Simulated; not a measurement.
CaGdS2:

```
CELL_PARAMETERS angstrom
4.08081 0.00000 0.00000
0.00000 4.08081 0.00000
0.00000 0.00000 5.79399
ATOMIC_POSITIONS crystal
Gd 0.50000 0.50000 0.50000
Ca 0.00000 0.00000 0.00000
S 0.50000 0.50000 0.00000
S 0.00000 0.00000 0.50000
```

The cell comes from a database or a generator and needn't be the stable form of this composition.

The cell isn't the ideal one: volume scaled by 1.08.

- Program: an electronic-structure code
- Task: relaxation of cell and atoms
- Functional: LDA
- Potentials or basis: built-in PAW earlier set
- Cutoff: 640 eV
- Density cutoff: 5120 eV
- k mesh: 6 × 6 × 4
- Occupations: cold, width 0.05 eV
- Spin: collinear spin, ferromagnetic start
- Starting moments: [7.0, 0.0, 0.0, 0.0] μB

At the start: pressure -8.8 GPa; volume 24.12 Å³/atom.

Where does the relaxation end?

Over 5 steps the energy falls by 102.0 meV/atom and the volume is 20.86 Å³/atom (-13.5 %); space group P4/mmm (No. 123, to 0.05 Å); moment 6.78 μB per cell.

The path:
```
step  energy change (eV)  largest force (eV/Å)  pressure (GPa)  volume (Å³)
   1              0.0000                0.0000           -8.78        96.49
   2             -0.0720                0.0000           -8.18        95.13
   3             -0.3965                0.0000            2.01        81.53
   4             -0.4075                0.0000           -0.46        83.90
   5             -0.4082                0.0000           -0.02        83.45
```

Final structure:
```yaml
crystal:
  lattice:
    - [3.88773, 0.00000, 0.00000]
    - [0.00000, 3.88773, 0.00000]
    - [0.00000, 0.00000, 5.52124]
  atoms:
    - { symbol: Gd, position: [0.50000, 0.50000, 0.50000] }
    - { symbol: Ca, position: [0.00000, 0.00000, 0.00000] }
    - { symbol: S, position: [0.50000, 0.50000, 0.00000] }
    - { symbol: S, position: [0.00000, 0.00000, 0.50000] }
```

Caveat: a cell with one magnetic atom can't hold antiferromagnetic order, which such compounds often take; without U or exact exchange the f levels are misplaced, which can shift volumes.

Timing: the LDA cell relaxation behind this (4 atoms in its input) took 88 s of wall time on 2 threads of Arm Neoverse V1. The host was shared, and the program was a development build.
